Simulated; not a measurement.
# KNi2S2: bonding charge in real space, part 2 of 2

Aim: see in KNi2S2 how the density differs from that of free atoms, which states sit where, how charge passes between sublattices, how the density follows a moved atom and where an added electron goes. The geometry is as listed and is not relaxed.

DFT PBE, scalar-relativistic, plane waves, PAW. The steps go on from the part before.

**7. Moving S5 by 0.10 Å**

The shift is (0.000, 0.100, 0.000) Å; all periodic copies of the atom move with it.

The input, input.yaml:

```yaml
crystal:
  lattice:
    - [0.0, -3.791, 0.0]
    - [3.791, 0.0, 0.0]
    - [-1.8955, 1.8955, 6.4145]
  atoms:
    - { symbol: K, position: [0.0, 0.0, 0.0], spin: 0.01 }
    - { symbol: Ni, position: [0.75, 0.25, 0.5], spin: 1.01 }
    - { symbol: Ni, position: [0.25, 0.75, 0.5], spin: 1.01 }
    - { symbol: S, position: [0.36, 0.36, 0.72], spin: 0.21 }
    - { symbol: S, position: [0.6136217357, 0.64, 0.28], spin: 0.21 }
magnetization:
  spin_polarized: true
basis:
  ecutwfc: 420
  fft_grid_basis: typed
kpoints:
  mp_grid: { grid: [8, 8, 8] }
hamiltonian:
  xc: pbe
  pseudopotentials: { kind: paw }
scf:
  occupations: { method: gaussian, width: 0.05 }
output:
  forces: true
  stress: true
  eigenvalues: true
  bader: true
  write_density: true
  volumetric_format: npy
  populations: true
```

Run with:

```console
> dft run input.yaml --threads 2 --pin off --max-ram 4096MiB --backend cpu --events-out ev --progress --plain --runs-dir out
```

What it wrote, shortened:

```text
Warning: RAYON_NUM_THREADS=2 ignored (pool sized by the plan → 2); use --threads N
[...]
Pseudopotentials: kind: paw
Pseudopotential: K, paw, valence charge 9, recommended cutoff 420 eV (normal), K.paw
Pseudopotential: Ni, paw, valence charge 18, recommended cutoff 420 eV (normal), Ni.paw
Pseudopotential: S, paw, valence charge 6, recommended cutoff 420 eV (normal), S.paw
Functional definition: PBE
[...]
Crystal: 5 atoms, lattice volume = 92.187 Å³
Basis set: ecut = 420 eV, 1817 PW (Γ), exchange–correlation on 54×54×96 points (8 copies of the dense FFT grid, shifted against one another)
Bands: 36, of which v1, the nominal top of the filled ones, is band 29 counted from 1 (28 counted from 0)
Symmetry: 2 space group operations
Space group: Cm (ITA 8), of the structure as read, at distance tolerance 4.5e-5 Å
Magnetic group: BNS 8.32 (UNI 39), of the structure as read, at distance tolerance 4.5e-5 Å
[...]
  atom   4  S      0.00000000     0.04370576    -1.18774348
  atom   5  S      0.00000000    -0.38076205     1.13712513
[...]
--- Stress (GPa, compression-positive) ---
       -3.574164       0.000000       0.000000
        0.000000      -3.275590       0.661918
        0.000000       0.661918      -2.345689
  P = ⅓ Tr σ = -3.0651 GPa (-30.651 kbar)
--- Band table (eV; the first three rows and the last of 300) ---
[...]
--- Löwdin populations: 5 sites ---
  site symbol       q [e]    m [muB]
     0      K      8.2886     0.0037
     1     Ni     17.3837     0.9442
     2     Ni     17.3850     0.9412
     3      S      6.6746     0.3776
     4      S      6.6726     0.3798
  spilling = 0.010450 (of n_electrons = 57.000000)
--- Bader charges: 5 sites ---
  site symbol  charge [e]  shift [e]    m [muB]
     0      K      0.7911     0.0000     0.0210
     1     Ni      0.4627     0.0027     0.9990
     2     Ni      0.4614     0.0027     0.9962
     3      S     -0.8588     0.0027     0.2940
     4      S     -0.8564     0.0027     0.2956
  estimated error of the sums over rays = 3.9e-4 e
```

Wall time 3.4 min (2 threads of Arm Neoverse N1, shared host); peak memory 0.87 GiB.

Change of the density less the rigid motion of the neutral atom's own density.

About 0.07 e is rearranged in the cell. The largest gain outside the cores, 0.02 e/Å³, lies 1.2 Å from a Ni nucleus, and the largest loss, 0.02 e/Å³, 1.2 Å from a Ni nucleus.

The force on it changes by 0.38 eV/Å along the move, against it: a stiffness of about 3.8 eV/Å² for this sublattice shift.

**8. Adding 0.25 electron a cell**

A uniform background keeps the cell neutral, and the atoms stay fixed.

The input, input.yaml:

```yaml
crystal:
  lattice:
    - [0.0, -3.791, 0.0]
    - [3.791, 0.0, 0.0]
    - [-1.8955, 1.8955, 6.4145]
  atoms:
    - { symbol: K, position: [0.0, 0.0, 0.0], spin: 0.01 }
    - { symbol: Ni, position: [0.75, 0.25, 0.5], spin: 1.01 }
    - { symbol: Ni, position: [0.25, 0.75, 0.5], spin: 1.01 }
    - { symbol: S, position: [0.36, 0.36, 0.72], spin: 0.21 }
    - { symbol: S, position: [0.64, 0.64, 0.28], spin: 0.21 }
magnetization:
  spin_polarized: true
total_charge: -0.25
basis:
  ecutwfc: 420
  fft_grid_basis: typed
kpoints:
  mp_grid: { grid: [8, 8, 8] }
hamiltonian:
  xc: pbe
  pseudopotentials: { kind: paw }
scf:
  occupations: { method: gaussian, width: 0.05 }
output:
  forces: true
  stress: true
  eigenvalues: true
  bader: true
  write_density: true
  volumetric_format: npy
  populations: true
```

Run with:

```console
> dft run input.yaml --threads 2 --pin off --max-ram 4096MiB --backend cpu --events-out ev --progress --plain --runs-dir out
```

What it wrote:

```text
Warning: RAYON_NUM_THREADS=2 ignored (pool sized by the plan → 2); use --threads N
Engine: dft, aarch64-unknown-linux-gnu
Pseudopotentials: kind: paw
Pseudopotential: K, paw, valence charge 9, recommended cutoff 420 eV (normal), K.paw
Pseudopotential: Ni, paw, valence charge 18, recommended cutoff 420 eV (normal), Ni.paw
Pseudopotential: S, paw, valence charge 6, recommended cutoff 420 eV (normal), S.paw
Functional definition: PBE
  parameter kappa = 0.804
  parameter beta = 0.06672455060314922
  exchange = pbe_x(kappa = kappa, mu = beta*pi^2/3)
  correlation = pbe_c(beta = beta)
Crystal: 5 atoms, lattice volume = 92.187 Å³
Basis set: ecut = 420 eV, 1817 PW (Γ), exchange–correlation on 54×54×96 points (8 copies of the dense FFT grid, shifted against one another)
Bands: 36, of which v1, the nominal top of the filled ones, is band 29 counted from 1 (28 counted from 0)
Symmetry: 16 space group operations
Space group: I4/mmm (ITA 139), of the structure as read, at distance tolerance 4.5e-5 Å
Magnetic group: BNS 139.531 (UNI 1191), of the structure as read, at distance tolerance 4.5e-5 Å
k-points: 59 of 512
Non-local potential: K, projectors of the file, l = 0: 3, l = 1: 2, l = 2: 2
Non-local potential: Ni, projectors of the file, l = 0: 3, l = 1: 2, l = 2: 3, l = 3: 1
Non-local potential: S, projectors of the file, l = 0: 2, l = 1: 2, l = 2: 2
PAW form: soft (Blöchl's): semilocal exchange-correlation on the pseudo side does not see the compensation charge
PAW one-centre angular grid: K, 110 points (default); XC on 64 Gauss nodes
PAW one-centre angular grid: Ni, 590 points (default); XC on 64 Gauss nodes
PAW one-centre angular grid: S, 110 points (default); XC on 64 Gauss nodes
Initial density: superposition of atomic densities (chi_scale 0.1, normalization cell, long waves kept (reshape's long-wave potential 0.06 eV rms))
Starting moments: Σ|m| = 2.45 μB on 5 of 5 sites
Initial wavefunctions: pseudopotential atomic-orbital guess
Functional: x = pbe(κ = 0.804, μ = 0.2195149727645171), c = pbe(β = 0.06672455060314922)
SCF iter   1: F=—  HF=-15019.230063 eV  |F-HF|=—  |Δ(HF+E_count)|=         —  Δρ=2.76e-2 (↑1.77e-2 ↓2.76e-2)  dr2=3.39e0  dr2_m=1.25e-1  M=2.362 μB ∫|m|=2.417 μB  β_m=0.30  ethr=3.10e-3  ⟨swp⟩=8.0  Hψ=18534  notcnv=0
Mixer restart at iter 1: flushing history
preconditioner: auto → Kerker (q_TF=auto, 2.520 Å⁻¹)  [metal: Δε(μ)=0.036 eV  Ē_g=9.003 eV  σ=0.050 eV  W_gap=0.39  n_scr=24 (ndim 8)  ℏωp=24.2 eV  f_vac=0.000  D(μ)=2.35/eV (n_scr^D=12)]
spin=Collinear: Kerker preconditioning applied to the charge; magnetization (m = ρ↑ − ρ↓) channel mixes plain (no charge-response kernel on spin).
SCF iter   2: F=—  HF=-15019.686524 eV  |F-HF|=—  |Δ(HF+E_count)|=   4.56e-1  Δρ=1.89e-2 (↑1.89e-2 ↓1.54e-2)  dr2=1.48e0  dr2_m=5.10e-2  M=2.367 μB ∫|m|=2.422 μB  β_m=0.45  ethr=3.10e-3  ⟨swp⟩=2.1  Hψ=5808  notcnv=0  defer=241
SCF iter   3: F=—  HF=-15021.328496 eV  |F-HF|=—  |Δ(HF+E_count)|=    1.64e0  Δρ=8.32e-3 (↑6.19e-3 ↓8.32e-3)  dr2=4.36e-1  dr2_m=1.03e-2  M=2.392 μB ∫|m|=2.471 μB  β_m=0.50  ethr=2.59e-3  ⟨swp⟩=2.2  Hψ=6467  notcnv=0  defer=245
SCF iter   4: F=—  HF=-15021.926539 eV  |F-HF|=—  |Δ(HF+E_count)|=   5.98e-1  Δρ=7.48e-3 (↑4.74e-3 ↓7.48e-3)  dr2=1.36e-1  dr2_m=4.05e-3  M=2.411 μB ∫|m|=2.509 μB  β_m=0.72  ethr=7.61e-4  ⟨swp⟩=2.5  Hψ=6911  notcnv=0  defer=251
SCF iter   5: F=—  HF=-15021.916550 eV  |F-HF|=—  |Δ(HF+E_count)|=   9.99e-3  Δρ=4.26e-3 (↑2.08e-3 ↓4.26e-3)  dr2=2.52e-2  dr2_m=1.46e-3  M=2.454 μB ∫|m|=2.569 μB  β_m=0.81  ethr=2.38e-4  ⟨swp⟩=2.2  Hψ=6516  notcnv=0  defer=251
SCF iter   6: F=—  HF=-15021.922443 eV  |F-HF|=—  |Δ(HF+E_count)|=   5.89e-3  Δρ=2.32e-3 (↑1.27e-3 ↓2.32e-3)  dr2=1.26e-2  dr2_m=3.01e-4  M=2.465 μB ∫|m|=2.581 μB  β_m=0.90  ethr=4.40e-5  ⟨swp⟩=2.1  Hψ=5752  notcnv=0  defer=236
SCF iter   7: F=—  HF=-15021.921891 eV  |F-HF|=—  |Δ(HF+E_count)|=   5.52e-4  Δρ=5.94e-4 (↑5.94e-4 ↓2.48e-4)  dr2=1.42e-3  dr2_m=7.77e-5  M=2.469 μB ∫|m|=2.588 μB  β_m=0.95  ethr=2.20e-5  ⟨swp⟩=2.2  Hψ=6054  notcnv=0  defer=236
SCF iter   8: F=—  HF=-15021.922012 eV  |F-HF|=—  |Δ(HF+E_count)|=   1.21e-4  Δρ=3.60e-4 (↑3.60e-4 ↓2.15e-4)  dr2=4.02e-4  dr2_m=5.36e-5  M=2.464 μB ∫|m|=2.582 μB  β_m=0.97  ethr=2.48e-6  ⟨swp⟩=1.1  Hψ=4254  notcnv=0  defer=236
SCF iter   9: F=—  HF=-15021.921995 eV  |F-HF|=—  |Δ(HF+E_count)|=   1.74e-5  Δρ=9.89e-5 (↑4.86e-5 ↓9.89e-5)  dr2=8.06e-5  dr2_m=1.00e-6  M=2.461 μB ∫|m|=2.578 μB  β_m=0.99  ethr=7.03e-7  ⟨swp⟩=2.2  Hψ=5707  notcnv=0  defer=236
SCF iter  10: F=—  HF=-15021.921984 eV  |F-HF|=—  |Δ(HF+E_count)|=   1.11e-5  Δρ=1.08e-4 (↑3.08e-5 ↓1.08e-4)  dr2=2.27e-5  dr2_m=1.49e-6  M=2.461 μB ∫|m|=2.578 μB  β_m=0.99  ethr=1.41e-7  ⟨swp⟩=2.1  Hψ=5467  notcnv=0  defer=236
SCF iter  11: F=—  HF=-15021.921984 eV  |F-HF|=—  |Δ(HF+E_count)|=   8.92e-7  Δρ=4.35e-5 (↑2.48e-5 ↓4.35e-5)  dr2=2.65e-6  dr2_m=8.60e-8  M=2.461 μB ∫|m|=2.577 μB  β_m=0.85  ethr=3.96e-8  ⟨swp⟩=2.0  Hψ=5839  notcnv=0  defer=236
SCF iter  12: F=—  HF=-15021.921984 eV  |F-HF|=—  |Δ(HF+E_count)|=   4.66e-7  Δρ=1.29e-5 (↑7.19e-6 ↓1.29e-5)  dr2=1.45e-7  dr2_m=7.14e-8  M=2.461 μB ∫|m|=2.578 μB  β_m=0.92  ethr=4.62e-9  ⟨swp⟩=2.0  Hψ=5511  notcnv=0  defer=236
SCF iter  13: F=—  HF=-15021.921984 eV  |F-HF|=—  |Δ(HF+E_count)|=   8.33e-8  Δρ=6.74e-6 (↑3.39e-6 ↓6.74e-6)  dr2=8.82e-8  dr2_m=3.21e-9  M=2.461 μB ∫|m|=2.577 μB  β_m=0.96  ethr=2.54e-10  ⟨swp⟩=2.0  Hψ=5897  notcnv=0  defer=236
SCF iter  14: F=-15021.921984 eV  HF=-15021.921984 eV  |F-HF|=3.52e-9  |Δ(HF+E_count)|=   6.22e-9  Δρ=1.61e-6 (↑6.94e-7 ↓1.61e-6)  dr2=4.70e-9  dr2_m=2.41e-10  M=2.461 μB ∫|m|=2.577 μB  ethr=1.54e-10  ⟨swp⟩=9.0  Hψ=17973  notcnv=0
SCF 1 converged in 14 iterations: F = -15021.921984 eV  dr2 = 4.70e-9
SCF converged after 14 iterations
Magnetization: 2.4611 μB (29.8556 up, 27.3944 down)
Absolute magnetization: 2.5776 μB (∫|ρ↑−ρ↓|, with the PAW one-centre terms)
Spin contamination: 0.0133 ħ² per cell (⟨S²⟩ above its minimum at these occupations)
Per-site moments (μB) at R_I (Å): [(0.01270831814357731, 1.3310188081938166), (0.9686791780970045, 0.9747906073696432), (0.9686791780970052, 0.9747906073696432), (0.1911966052276701, 0.9747906073696432), (0.19119660522766987, 0.9747906073696433)]
Free energy (F): -15021.921984 eV
Harris-Foulkes:  -15021.921984 eV  (|F-HF|=3.52e-9)
Internal energy: -15021.917455 eV  (E = F + TS)
E sigma→0 (E₀):  -15021.919720 eV
Entropy (-TS):   -0.004529 eV (-0.906 meV/atom)
Fermi energy:    9.161355 eV
--- Per-component energies (eV) ---
  E_band       = -931.919916
  E_kinetic    = 1034.584032
  E_local      = -12262.274506  (includes V_loc(G=0)·N_el)
  E_nonlocal   = 1353.820674
  E_hartree    = 5303.833310
  E_xc         = -499.418027
  E_vxc        = -559.063928  (∫ρ·V_xc dr)
  E_paw        = -5251.784926  (= ΣΔE_a)
  E_vpaw       = -1106.662591  (= ΣTr[D̂ρ^β])
  E_aug_tail   = 0.001048  (compensation charges beyond the density's cutoff)
  E_ewald      = -4700.679060
  E_smearing   = -0.004529  (= −TS)
  E_closure    = -0.000000  (closes the sum)
  E_deformation_potential = -3.961211  (in the stress; not in F)
  Σ components = -15021.921984   (vs F -15021.921984, Δ=0.00e0)
--- Forces (eV/Å), atoms counted from 1 ---
  atom   1  K      0.00000000     0.00000000     0.00000000
  atom   2  Ni     0.00000000     0.00000000    -0.00000000
  atom   3  Ni     0.00000000     0.00000000     0.00000000
  atom   4  S      0.00000000     0.00000000    -0.98226361
  atom   5  S      0.00000000     0.00000000     0.98226361
  max |Σ_I F_I| component: 3.47e-18 eV/Å
--- Stress (GPa, compression-positive) ---
       -4.718181       0.000000       0.000000
        0.000000      -4.718181       0.000000
        0.000000       0.000000      -3.431513
  P = ⅓ Tr σ = -4.2893 GPa (-42.893 kbar)
--- Band table (eV; the first three rows and the last of 118) ---
  k-point 0 ↑: bands = ["-94.6806", "-94.6727", "-55.1439", "-55.1439", "-55.0982", "-55.0982", "-54.9999", "-54.9907", "-21.4271", "-5.2513", "-5.0408", "-4.8430", "-4.8430", "-3.7661", "3.0288", "4.5685", "4.7042", "4.7042", "5.3986", "5.3986", "5.6002", "6.9478", "7.0853", "7.6630", "7.7667", "7.7667", "7.8077", "9.0028", "9.2456", "9.2456", "10.7564", "12.4203", "12.9600", "13.6229", "14.5351", "15.4507"]
  k-point 1 ↑: bands = ["-94.6806", "-94.6727", "-55.1438", "-55.1438", "-55.0982", "-55.0982", "-54.9999", "-54.9907", "-21.4270", "-5.3320", "-4.9279", "-4.8430", "-4.8430", "-3.8054", "3.0954", "4.5178", "4.7019", "4.7019", "5.3994", "5.3994", "5.6002", "6.9756", "7.0818", "7.6630", "7.7693", "7.7693", "7.8077", "8.8075", "9.2529", "9.2529", "10.9545", "12.4108", "12.8338", "13.7140", "14.6424", "15.4146"]
  k-point 2 ↑: bands = ["-94.6806", "-94.6727", "-55.1438", "-55.1438", "-55.0982", "-55.0982", "-54.9999", "-54.9907", "-21.4270", "-5.4355", "-4.8429", "-4.8429", "-4.7294", "-3.9170", "3.2812", "4.3714", "4.6964", "4.6964", "5.4013", "5.4013", "5.6003", "7.0617", "7.0734", "7.6632", "7.7757", "7.7757", "7.8077", "8.3971", "9.2707", "9.2707", "11.3789", "12.3909", "12.5984", "13.9647", "14.7375", "15.3272"]
  k-point 58 ↓: bands = ["-93.4927", "-93.4927", "-53.9692", "-53.9692", "-53.9115", "-53.9115", "-53.8996", "-53.8996", "-21.3745", "-5.0929", "-5.0929", "-4.8660", "-3.7749", "-3.6237", "3.4233", "3.4233", "4.9701", "5.1135", "5.1135", "6.0294", "7.1568", "7.2333", "7.2333", "7.2578", "8.0145", "8.0145", "8.2681", "8.2681", "9.2943", "9.2943", "13.0919", "13.0924", "13.9334", "13.9334", "16.1344", "16.1965"]
--- Löwdin populations: 5 sites ---
  site symbol       q [e]    m [muB]
     0      K      8.3023     0.0017
     1     Ni     17.4213     0.9095
     2     Ni     17.4213     0.9095
     3      S      6.7320     0.3447
     4      S      6.7320     0.3447
  spilling = 0.011199 (of n_electrons = 57.250000)
--- Bader charges: 5 sites ---
  site symbol  charge [e]  shift [e]    m [muB]
     0      K      0.7743     0.0000     0.0180
     1     Ni      0.4159     0.0027     0.9575
     2     Ni      0.4159     0.0027     0.9575
     3      S     -0.9281     0.0027     0.2641
     4      S     -0.9280     0.0027     0.2641
  estimated error of the sums over rays = 4.0e-4 e
```

Wall time 64 s (2 threads of Arm Neoverse N1, shared host); peak memory 0.56 GiB.

Change of density for each electron added.

Density after less before, for each carrier, in a lattice plane of the grid's cell (edges 3.79 and 3.79 Å, at 0.500 of the third edge), which holds Ni.

Ten even steps from ' ' (-46.27 × 10⁻³ per Å³) to '@' (172.36 × 10⁻³ per Å³):
```
::::::::::------::::::::::::::::::::::::::::::::
::::::....--==--....::::::::::::::::::::::::::::
::::..    ::++::    ..::::::::::::::::::::::::::
::::::::::++%%++::::::::::::::::::::::::::::::::
::--==++**%%@@%%**++==--::::::::::::::::::::::::
::::::::::++%%++::::::::::::::::::::::::::::::::
::::..    ::++::    ..::::::::::::::::::::::::::
::::::....--==--....::::::::::::::::::::::::::::
::::::::::------::::::::::::::::::::::::::::::::
::::::::::::::::::::::::::::::::::::::::::::::::
::::::::::::::::::::::::::::::::::------::::::::
::::::::::::::::::::::::::::::....--==--....::::
::::::::::::::::::::::::::::..    ::++::    ..::
::::::::::::::::::::::::::::::::::++%%++::::::::
::::::::::::::::::::::::::--==++**%%@@%%**++==--
::::::::::::::::::::::::::::::::::++%%++::::::::
::::::::::::::::::::::::::::..    ::++::    ..::
::::::::::::::::::::::::::::::....--==--....::::
::::::::::::::::::::::::::::::::::------::::::::
::::::::::::::::::::::::::::::::::::::::::::::::
```
Columns run along the first of these edges and rows up along the second, over one cell in 24 and 20 even steps from the bottom left corner. Atoms in the plane (fractional): Ni at (0.75, 0.25), Ni at (0.25, 0.75).

*Where does the doped charge go?*

- In space (atomic cells sized by Bader volumes, not orbital character) the change of density that the added electron brings, screening included, divides as S about 55 %, Ni about 30 % and K about 15 %; this need not match the band edge's orbital character.
- Outside the cores it is densest at the edge of the Ni core regions.
- There is almost no counter-flow of charge.
- The cell's moment goes from 2.62 to 2.46 μB.

**9. What came out**

The summary covers parts 1 to 2.

| quantity | value |
| --- | --- |
| gap on the mesh | none (metal) |
| pressure | -3.2 GPa |
| Bader charges | K +0.79, Ni +0.46, S -0.86 e |
| moment | 2.62 μB/cell |
| the states at the Fermi level | Ni 3d (70 %) and S 3p (30 %) |
| stiffness against the shift of S5 | 3.8 eV/Å² |

In words: In space (atomic cells sized by Bader volumes, not orbital character) the change of density that the added electron brings, screening included, divides as S about 55 %, Ni about 30 % and K about 15 %; this need not match the band edge's orbital character.

In a charged cell the pressure and stress hold a term of the neutralising background, so they aren't those of the solid.
